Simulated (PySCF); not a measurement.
# AlH2Br (SMILES [AlH2][Br]): B2PLYP/STO-3G

What is the vertical singlet–triplet gap of AlH2Br at B2PLYP/STO-3G? 

The results are computed with PySCF 2.14.0.

36 further runs of the same task are left out: 24 for a known fault of the program, 2 that didn't finish, 10 set aside as unsound or not needed.

### Step 1. The molecule

AlH2Br has 4 atoms, charge 0, and is taken as a singlet. SMILES: `[AlH2][Br]`. The coordinates come from a PBE0-D4/def2-TZVP relaxation.

Bond lengths: Al1–Br2 2.256 Å, Al1–H3 1.576 Å, Al1–H4 1.576 Å. Angles: Br2–Al1–H3 117.6°, Br2–Al1–H4 117.6°, H3–Al1–H4 124.9°.

### Step 2. The energy at B2PLYP/STO-3G

The input, job.py:

```python
# [AlH2][Br]
from pyscf import gto, dft, mp

mol = gto.M(
    atom='''
Al      -0.148300      -0.064700      -0.110300
Br       1.684900       0.496600       1.079700
H       -0.561600      -1.584800      -0.139200
H       -0.919700       1.092700      -0.850400
''',
    max_memory=1860,
    basis='sto-3g',
    charge=0,
    verbose=3,
    spin=0,
)

mf = dft.RKS(mol)
mf.xc = '0.53*HF + 0.47*B88, 0.73*LYP'
mf.conv_tol = 1e-10
mf.grids.level = 5
mf.kernel()
if not mf.converged:
    mf = mf.newton().run(mf.mo_coeff, mf.mo_occ)

pt = mp.MP2(mf, frozen=14).run()
energy = mf.e_tot + 0.27 * pt.e_corr
print('PT2 part  %.8f' % (0.27 * pt.e_corr))
print('Final energy', energy)
```

Launch:

```sh
$ OMP_NUM_THREADS=1 python job.py
```

Standard output:

```text
converged SCF energy = -2786.27949622193
E(RMP2) = -2786.32613935149  E_corr = -0.0466431295509526
E(SCS-RMP2) = -2786.33257748306  E_corr = -0.0530812611273703
PT2 part  -0.01259364
Final energy -2786.292089866913
```

Wall time 2.9 s (1 thread of Arm Neoverse V2, shared host); peak memory 0.24 GiB.

### Step 3. The triplet, same level

The input, geometry.xyz:

```xyz
4

Al    -0.148300    -0.064700    -0.110300
Br     1.684900     0.496600     1.079700
H     -0.561600    -1.584800    -0.139200
H     -0.919700     1.092700    -0.850400
```

The input, input.py:

```python
from pyscf import gto, dft, mp

mol = gto.M(
    atom='geometry.xyz',
    basis='sto-3g',
    charge=0,
    verbose=4,
    max_memory=1860,
    spin=2,
)

myscf = dft.UKS(mol, xc='0.53*HF + 0.47*B88, 0.73*LYP')
myscf.grids.level = 5
myscf.conv_tol = 1e-10
myscf.kernel()
if not myscf.converged:
    myscf = myscf.newton().run(myscf.mo_coeff, myscf.mo_occ)

pt = mp.MP2(myscf, frozen=14).run()
etot = myscf.e_tot + 0.27 * pt.e_corr
print('PT2 part  %.8f' % (0.27 * pt.e_corr))
print(f'total energy: {etot:.8f} hartree')
```

Launch:

```sh
$ OMP_NUM_THREADS=1 python input.py
```

Standard output:

```text
PySCF version 2.14.0

[INPUT] num. atoms = 4
[INPUT] num. electrons = 50
[INPUT] charge = 0
[INPUT] spin (= nelec alpha-beta = 2S) = 2
[INPUT] symmetry False subgroup None
[INPUT] Mole.unit = angstrom
[INPUT] Symbol           X                Y                Z      unit          X                Y                Z       unit  Magmom
[INPUT]  1 Al    -0.148300000000  -0.064700000000  -0.110300000000 AA   -0.280246384273  -0.122265280259  -0.208436791540 Bohr   0.0
[INPUT]  2 Br     1.684900000000   0.496600000000   1.079700000000 AA    3.183999547280   0.938437993459   2.040337296693 Bohr   0.0
[INPUT]  3 H     -0.561600000000  -1.584800000000  -0.139200000000 AA   -1.061270191556  -2.994837962211  -0.263049876539 Bohr   0.0
[INPUT]  4 H     -0.919700000000   1.092700000000  -0.850400000000 AA   -1.737981116762   2.064903736312  -1.607023096330 Bohr   0.0

nuclear repulsion = 126.863328806916
number of shells = 15
number of NR pGTOs = 87
number of NR cGTOs = 29
basis = sto-3g
ecp = {}

******** <class 'pyscf.dft.uks.UKS'> ********
method = UKS
initial guess = minao
damping factor = 0
level_shift factor = 0
DIIS = <class 'pyscf.scf.diis.CDIIS'>
diis_start_cycle = 1
diis_space = 8
diis_damp = 0
SCF conv_tol = 1e-10
SCF conv_tol_grad = None
SCF max_cycles = 50
direct_scf = True
direct_scf_tol = 1e-13
number electrons alpha = 26  beta = 24
XC library pyscf.dft.libxc version 7.0.0
    S. Lehtola, C. Steigemann, M. J.T. Oliveira, and M. A.L. Marques.,  SoftwareX 7, 1–5 (2018)
XC functionals = 0.53*HF + 0.47*B88, 0.73*LYP
    A. D. Becke.,  Phys. Rev. A 38, 3098 (1988)
    C. Lee, W. Yang, and R. G. Parr.,  Phys. Rev. B 37, 785 (1988)
    B. Miehlich, A. Savin, H. Stoll, and H. Preuss.,  Chem. Phys. Lett. 157, 200 (1989)
radial grids:
    Treutler-Ahlrichs [JCP 102, 346 (1995); DOI:10.1063/1.469408] (M4) radial grids

becke partition: Becke, JCP 88, 2547 (1988); DOI:10.1063/1.454033
pruning grids: <function nwchem_prune>
grids dens level: 5
symmetrized grids: False
atomic radii adjust function: <function treutler_atomic_radii_adjust>
small_rho_cutoff = 0
Set gradient conv threshold to 1e-05
tot grids = 134864
init E= -2782.34666046051
[... the frontier-level lines of each cycle are left out ...]


cycle= 1 E= -2785.85885870945  delta_E= -3.51  |g|= 0.201  |ddm|= 2.25


cycle= 2 E= -2785.83453532752  delta_E= 0.0243  |g|= 0.317  |ddm|= 1.75


cycle= 3 E= -2785.96166589387  delta_E= -0.127  |g|= 0.0496  |ddm|= 0.812


cycle= 4 E= -2785.96523504232  delta_E= -0.00357  |g|= 0.00713  |ddm|= 0.168


cycle= 5 E= -2785.96541663445  delta_E= -0.000182  |g|= 0.00531  |ddm|= 0.0467


cycle= 6 E= -2785.96553407263  delta_E= -0.000117  |g|= 0.00411  |ddm|= 0.0469


cycle= 7 E= -2785.96561758372  delta_E= -8.35e-05  |g|= 0.00222  |ddm|= 0.052


cycle= 8 E= -2785.9656468941  delta_E= -2.93e-05  |g|= 0.000141  |ddm|= 0.0533


cycle= 9 E= -2785.96564697423  delta_E= -8.01e-08  |g|= 8.13e-05  |ddm|= 0.00155


cycle= 10 E= -2785.96564697176  delta_E= 2.47e-09  |g|= 8.08e-05  |ddm|= 0.000158


cycle= 11 E= -2785.96564683422  delta_E= 1.38e-07  |g|= 2.87e-05  |ddm|= 0.00408


cycle= 12 E= -2785.96564682453  delta_E= 9.69e-09  |g|= 1.44e-05  |ddm|= 0.00117


cycle= 13 E= -2785.9656468242  delta_E= 3.33e-10  |g|= 1.41e-06  |ddm|= 0.000454


cycle= 14 E= -2785.9656468242  delta_E= -8.19e-12  |g|= 1.04e-07  |ddm|= 8.77e-06


Extra cycle  E= -2785.9656468242  delta_E= 4.55e-13  |g|= 6.87e-08  |ddm|= 6.13e-07
converged SCF energy = -2785.9656468242  <S^2> = 2.0184438  2S+1 = 3.0122708

******** <class 'pyscf.mp.ump2.UMP2'> ********
nocc = (np.int64(12), np.int64(10)), nmo = (15, 15)
frozen orbitals 14
E(UMP2) = -2786.01577813056  E_corr = -0.0501313063602158
E(SCS-UMP2) = -2786.01994169999  E_corr = -0.054294875786415
E_corr(same-spin) = -0.00676464443751233
E_corr(oppo-spin) = -0.0433666619227035
PT2 part  -0.01353545
total energy: -2785.97918228 hartree
```

Run time: 7.5 s. Hardware: 1 thread of Arm Neoverse V2, shared host; peak memory 0.24 GiB.

### Step 4. Results

At B2PLYP/STO-3G, 14 core orbitals frozen:

| quantity | value |
| --- | --- |
| singlet: total energy | -2786.29209 Eh |
| singlet: dipole moment (SCF part) | 2.36 D |
| singlet: HOMO energy (SCF part's orbitals) | -5.71 eV |
| singlet: LUMO energy (SCF part's orbitals) | 5.08 eV |
| singlet: HOMO–LUMO gap (SCF part's orbitals) | 10.79 eV |
| triplet: total energy | -2785.97918 Eh |
| triplet: dipole moment (SCF part) | 0.00 D |
| triplet: ⟨S²⟩ | 2.018 |
| vertical energy of the triplet above the singlet | 8.515 eV |

In words: At this shape the triplet lies 8.51 eV (822 kJ/mol) above the singlet. In a minimal basis such a difference can be off by several eV, whatever the method. Mulliken charges (singlet) run from -0.35 on Br2 to +0.81 on Al1; they depend strongly on the basis. Mulliken charges (triplet) run from -0.23 on H3 to +0.55 on Al1.
